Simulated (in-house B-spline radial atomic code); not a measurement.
**Lr²⁺: excited configurations**

How much energy does it take to promote electrons of Lr²⁺ to other shells? Each configuration is solved by itself and compared with the reference.

Program: in-house B-spline radial atomic code version 1. Level of theory: Dirac-Hartree-Fock, average of configuration, Fermi nucleus, basis-set limit. These are calculated values, not measurements, unless marked.

## (1) What is computed

```
element       : lawrencium (Z = 103)
charge        : +2
electrons     : 101
configuration : [Rn] 5f14 7s1
Hamiltonian   : Dirac-Coulomb
nucleus       : Fermi, rms radius 5.947 fm
```

Outer shells as boxes (Hund's rule):

[Rn] 5f14 7s1
```
[Rn] core
5f [↑↓][↑↓][↑↓][↑↓][↑↓][↑↓][↑↓]
7s [↑ ]
```

The boxes draw the filling by Hund's rule, which heavy ions in jj coupling don't follow; these runs average over all states of the configuration.

Settings of the run:

```ini
Z = 103
electrons = 101.0
configuration = [Rn] 5f14 7s1
hamiltonian = dirac
method = hf
spin_polarised = False
nucleus = fermi
rms_radius = 5.946506266393366
mass_number = 266
atomic_mass = 266.119874
speed_of_light = 137.035999084
```

This reference run was done before. Its total energy is -37706.290535 hartree, and its levels are (the highest eight at most):

| orbital | occupation | energy (eV) | <r> (bohr) |
| --- | --- | --- | --- |
| 5d3/2 | 4 | -209.44 | 0.6914 |
| 5d5/2 | 6 | -191.39 | 0.7190 |
| 6s1/2 | 2 | -99.999 | 1.190 |
| 6p1/2 | 2 | -69.432 | 1.303 |
| 6p3/2 | 4 | -48.728 | 1.571 |
| 5f5/2 | 6 | -38.727 | 0.9573 |
| 5f7/2 | 8 | -35.821 | 0.9896 |
| 7s1/2 | 1 | -20.698 | 3.113 |

## (2) [Xe] 4f14 5d9 5f14 6s2 6p6 7d1 8g1

Changes to the settings of step 1:

```diff
@@ -2,3 +2,3 @@
 electrons = 101.0
-configuration = [Rn] 5f14 7s1
+configuration = [Xe] 4f14 5d9 5f14 6s2 6p6 7d1 8g1
 hamiltonian = dirac
```

The program writes no log. Results of the run, from its result record (rounded, main fields):

```text
{
  "status": "converged",
  "scf [iteration, energy, orbital gradient]": [
    [1, -37694.5934269, 2.81],
    [2, -37698.4764792, 0.235],
    [3, -37698.7122234, 0.087],
    [4, -37698.7341041, 0.0351],
    [5, -37698.7372727, 0.00686],
    [6, -37698.7375461, 0.000682],
    [7, -37698.7375502, 5.46e-05],
    [8, -37698.7375503, 3.61e-05],
    [9, -37698.7375503, 3.68e-06],
    [10, -37698.7375503, 1.68e-07]
  ],
  "energy [hartree]": {"total": -37698.7375503, "kinetic": 49574.4790531, "nuclear": -100383.351139, "coulomb": 13682.3910527, "exact_exchange": -572.256516991},
  "breit [hartree]": {"gaunt": 63.96584, "retardation": -6.627969, "frequency_dependence": -1.73523},
  "qed [hartree]": {"self_energy": 56.57019, "uehling": -17.09013, "wichmann_kroll": 1.019047},
  "recoil [hartree]": 0.04117585,
  "total_with_corrections [hartree]": -37602.5946157,
  "orbitals [hartree, bohr; first row names the columns]": [
    ["name", "occ", "eps", "<r>"],
    ["1s1/2", 2.0, -5667.8435, 0.011431],
    ["2s1/2", 2.0, -1116.35, 0.047027],
    ["2p1/2", 2.0, -1080.3862, 0.037388],
    ["2p3/2", 4.0, -829.15596, 0.049202],
    ["3s1/2", 2.0, -296.24446, 0.12326],
    ["3p1/2", 2.0, -279.67102, 0.11499],
    ["3p3/2", 4.0, -219.6002, 0.13601],
    ["3d3/2", 4.0, -194.15974, 0.11666],
    ["3d5/2", 6.0, -182.97273, 0.12264],
    ["4s1/2", 2.0, -83.197401, 0.26548],
    ["4p1/2", 2.0, -75.38967, 0.26217],
    ["4p3/2", 4.0, -58.688615, 0.30071],
    ["4d3/2", 4.0, -46.482746, 0.29416],
    ["4d5/2", 6.0, -43.556499, 0.30521],
    ["5s1/2", 2.0, -21.241185, 0.53902],
    ["5p1/2", 2.0, -17.871558, 0.55382],
    ["5p3/2", 4.0, -13.46083, 0.63292],
    ["4f5/2", 6.0, -27.503907, 0.28643],
    ["4f7/2", 8.0, -26.686306, 0.29164],
    ["5d3/2", 3.6, -8.5387223, 0.68753],
    ["5d5/2", 5.4, -7.8721135, 0.71433],
    ["5f5/2", 6.0, -2.1820203, 0.92457],
    ["5f7/2", 8.0, -2.0705805, 0.9506],
    ["6s1/2", 2.0, -4.3795703, 1.1715],
    ["6p1/2", 2.0, -3.2275619, 1.2707],
    ["6p3/2", 4.0, -2.4120059, 1.5039],
    ["7d3/2", 0.4, -0.49807926, 4.9455],
    ["7d5/2", 0.6, -0.48677279, 5.0703],
    ["8g7/2", 0.44444, -0.072138554, 27.793],
    ["8g9/2", 0.55556, -0.072144317, 27.79]
  ],
  "sum_r [bohr^k]": {"-1": 974.9844, "1": 79.84281, "2": 945.623},
  "energy_minus_base [hartree]": 7.55298514,
  "energy_minus_base_with_corrections [hartree]": 7.54425116
}
```

Wall time 4.4 s (1 thread, shared host).

energy_minus_base is the energy less that of the reference run.

## (3) Configuration [Xe] 4f14 5d9 5f13 6s2 6p6 7s1 8d1 8f1

Changes to the settings of step 2:

```diff
@@ -2,3 +2,3 @@
 electrons = 101.0
-configuration = [Xe] 4f14 5d9 5f14 6s2 6p6 7d1 8g1
+configuration = [Xe] 4f14 5d9 5f13 6s2 6p6 7s1 8d1 8f1
 hamiltonian = dirac
```

Result record:

```text
{
  "status": "converged",
  "scf [iteration, energy, orbital gradient]": [
    [1, -37693.3373251, 2.81],
    [2, -37697.598172, 0.225],
    [3, -37697.8078842, 0.0887],
    [4, -37697.8340954, 0.0357],
    [5, -37697.8377451, 0.00727],
    [6, -37697.8380726, 0.000691],
    [7, -37697.8380763, 5.56e-05],
    [8, -37697.8380763, 4.06e-05],
    [9, -37697.8380764, 2.64e-06],
    [10, -37697.8380764, 2.03e-07]
  ],
  "energy [hartree]": {"total": -37697.8380764, "kinetic": 49575.1608226, "nuclear": -100345.230639, "coulomb": 13643.2331447, "exact_exchange": -571.001404578},
  "breit [hartree]": {"gaunt": 63.97311, "retardation": -6.629002, "frequency_dependence": -1.735446},
  "qed [hartree]": {"self_energy": 56.57495, "uehling": -17.09145, "wichmann_kroll": 1.019122},
  "recoil [hartree]": 0.04117863,
  "total_with_corrections [hartree]": -37601.6856181,
  "orbitals [hartree, bohr; first row names the columns]": [
    ["name", "occ", "eps", "<r>"],
    ["1s1/2", 2.0, -5668.2291, 0.011431],
    ["2s1/2", 2.0, -1116.7539, 0.047028],
    ["2p1/2", 2.0, -1080.7855, 0.037389],
    ["2p3/2", 4.0, -829.56017, 0.049202],
    ["3s1/2", 2.0, -296.66385, 0.12326],
    ["3p1/2", 2.0, -280.08814, 0.11499],
    ["3p3/2", 4.0, -220.01861, 0.13601],
    ["3d3/2", 4.0, -194.57559, 0.11666],
    ["3d5/2", 6.0, -183.38965, 0.12264],
    ["4s1/2", 2.0, -83.615208, 0.26546],
    ["4p1/2", 2.0, -75.805792, 0.26216],
    ["4p3/2", 4.0, -59.103704, 0.3007],
    ["4d3/2", 4.0, -46.896629, 0.29415],
    ["4d5/2", 6.0, -43.970373, 0.30519],
    ["5s1/2", 2.0, -21.649724, 0.53858],
    ["5p1/2", 2.0, -18.273025, 0.55331],
    ["5p3/2", 4.0, -13.853103, 0.63196],
    ["4f5/2", 6.0, -27.916362, 0.28662],
    ["4f7/2", 8.0, -27.099149, 0.29183],
    ["5d3/2", 3.6, -8.9116229, 0.68539],
    ["5d5/2", 5.4, -8.2425709, 0.71172],
    ["5f5/2", 5.5714, -2.5358772, 0.90424],
    ["5f7/2", 7.4286, -2.4222765, 0.92707],
    ["6s1/2", 2.0, -4.6908908, 1.1556],
    ["6p1/2", 2.0, -3.5070106, 1.2498],
    ["6p3/2", 4.0, -2.6514875, 1.472],
    ["7s1/2", 1.0, -1.2679826, 2.6355],
    ["8d3/2", 0.4, -0.27070922, 8.2437],
    ["8d5/2", 0.6, -0.26506417, 8.4122],
    ["8f5/2", 0.42857, -0.14403834, 13.828],
    ["8f7/2", 0.57143, -0.143715, 13.862]
  ],
  "sum_r [bohr^k]": {"-1": 974.6143, "1": 70.40523, "2": 341.8953},
  "energy_minus_base [hartree]": 8.45245908,
  "energy_minus_base_with_corrections [hartree]": 8.45324874
}
```

Wall time 2.1 s (1 thread, shared host).

## (4) Run with [Xe] 4f14 5d10 5f14 6s2 6p5 7d1 9s1

Changes to the settings of step 3:

```diff
@@ -2,3 +2,3 @@
 electrons = 101.0
-configuration = [Xe] 4f14 5d9 5f13 6s2 6p6 7s1 8d1 8f1
+configuration = [Xe] 4f14 5d10 5f14 6s2 6p5 7d1 9s1
 hamiltonian = dirac
```

Result record:

```text
{
  "status": "converged",
  "scf [iteration, energy, orbital gradient]": [
    [1, -37699.7753847, 2.81],
    [2, -37703.462853, 0.248],
    [3, -37703.9421741, 0.0825],
    [4, -37703.9625834, 0.0338],
    [5, -37703.9653944, 0.00673],
    [6, -37703.9656447, 0.000754],
    [7, -37703.9656484, 5.74e-05],
    [8, -37703.9656484, 2.22e-05],
    [9, -37703.9656484, 5.36e-06],
    [10, -37703.9656484, 1.78e-07]
  ],
  "energy [hartree]": {"total": -37703.9656484, "kinetic": 49578.2744758, "nuclear": -100424.345209, "coulomb": 13715.5923919, "exact_exchange": -573.487306973},
  "breit [hartree]": {"gaunt": 63.96904, "retardation": -6.628741, "frequency_dependence": -1.734605},
  "qed [hartree]": {"self_energy": 56.56674, "uehling": -17.08925, "wichmann_kroll": 1.018989},
  "recoil [hartree]": 0.04116002,
  "total_with_corrections [hartree]": -37607.8223163,
  "orbitals [hartree, bohr; first row names the columns]": [
    ["name", "occ", "eps", "<r>"],
    ["1s1/2", 2.0, -5667.4299, 0.011431],
    ["2s1/2", 2.0, -1115.9255, 0.047028],
    ["2p1/2", 2.0, -1079.9606, 0.037389],
    ["2p3/2", 4.0, -828.73239, 0.049202],
    ["3s1/2", 2.0, -295.84978, 0.12326],
    ["3p1/2", 2.0, -279.2728, 0.115],
    ["3p3/2", 4.0, -219.20768, 0.13602],
    ["3d3/2", 4.0, -193.76416, 0.11666],
    ["3d5/2", 6.0, -182.57865, 0.12264],
    ["4s1/2", 2.0, -82.823382, 0.2655],
    ["4p1/2", 2.0, -75.016106, 0.26219],
    ["4p3/2", 4.0, -58.317284, 0.30076],
    ["4d3/2", 4.0, -46.118311, 0.29393],
    ["4d5/2", 6.0, -43.192813, 0.30495],
    ["5s1/2", 2.0, -20.932558, 0.54013],
    ["5p1/2", 2.0, -17.582187, 0.55558],
    ["5p3/2", 4.0, -13.199433, 0.63557],
    ["4f5/2", 6.0, -27.132884, 0.28657],
    ["4f7/2", 8.0, -26.315456, 0.29179],
    ["5d3/2", 4.0, -8.2503736, 0.69087],
    ["5d5/2", 6.0, -7.5898711, 0.71847],
    ["5f5/2", 6.0, -1.9689755, 0.94388],
    ["5f7/2", 8.0, -1.8637422, 0.97211],
    ["6s1/2", 2.0, -4.1629562, 1.1802],
    ["6p1/2", 1.6667, -3.0637569, 1.2851],
    ["6p3/2", 3.3333, -2.2839864, 1.5232],
    ["7d3/2", 0.4, -0.42858121, 5.0644],
    ["7d5/2", 0.6, -0.4179104, 5.1942],
    ["9s1/2", 1.0, -0.23614475, 9.6877]
  ],
  "sum_r [bohr^k]": {"-1": 975.3824, "1": 61.58695, "2": 176.18},
  "energy_minus_base [hartree]": 2.324887,
  "energy_minus_base_with_corrections [hartree]": 2.31655055
}
```

Wall time 1.9 s (1 thread, shared host).

## (5) All configurations in order

| net move | configuration | energy above the reference (eV) | with Breit, QED, recoil (eV) | largest <r> (bohr) |
| --- | --- | --- | --- | --- |
| 6p, 7s → 7d, 9s | [Xe] 4f14 5d10 5f14 6s2 6p5 7d1 9s1 | 63.263 | 63.037 | 9.69 |
| 5d, 7s → 7d, 8g | [Xe] 4f14 5d9 5f14 6s2 6p6 7d1 8g1 | 205.53 | 205.29 | 27.8 |
| 5d, 5f → 8d, 8f | [Xe] 4f14 5d9 5f13 6s2 6p6 7s1 8d1 8f1 | 230.00 | 230.02 | 13.9 |

What this shows: At the bottom stands 6p, 7s → 7d, 9s (63.263 eV), at the top 5d, 5f → 8d, 8f (230.00 eV). 3 of them lie more than 2 % above the ionisation threshold that Koopmans' theorem gives (20.698 eV), where such states can decay by emitting an electron. Two partly filled shells share a symmetry and can mix in the average, which may lower the energy, for: 5d, 7s → 7d, 8g; 5d, 5f → 8d, 8f. These are averages over configurations, without correlation, not spectroscopic levels.
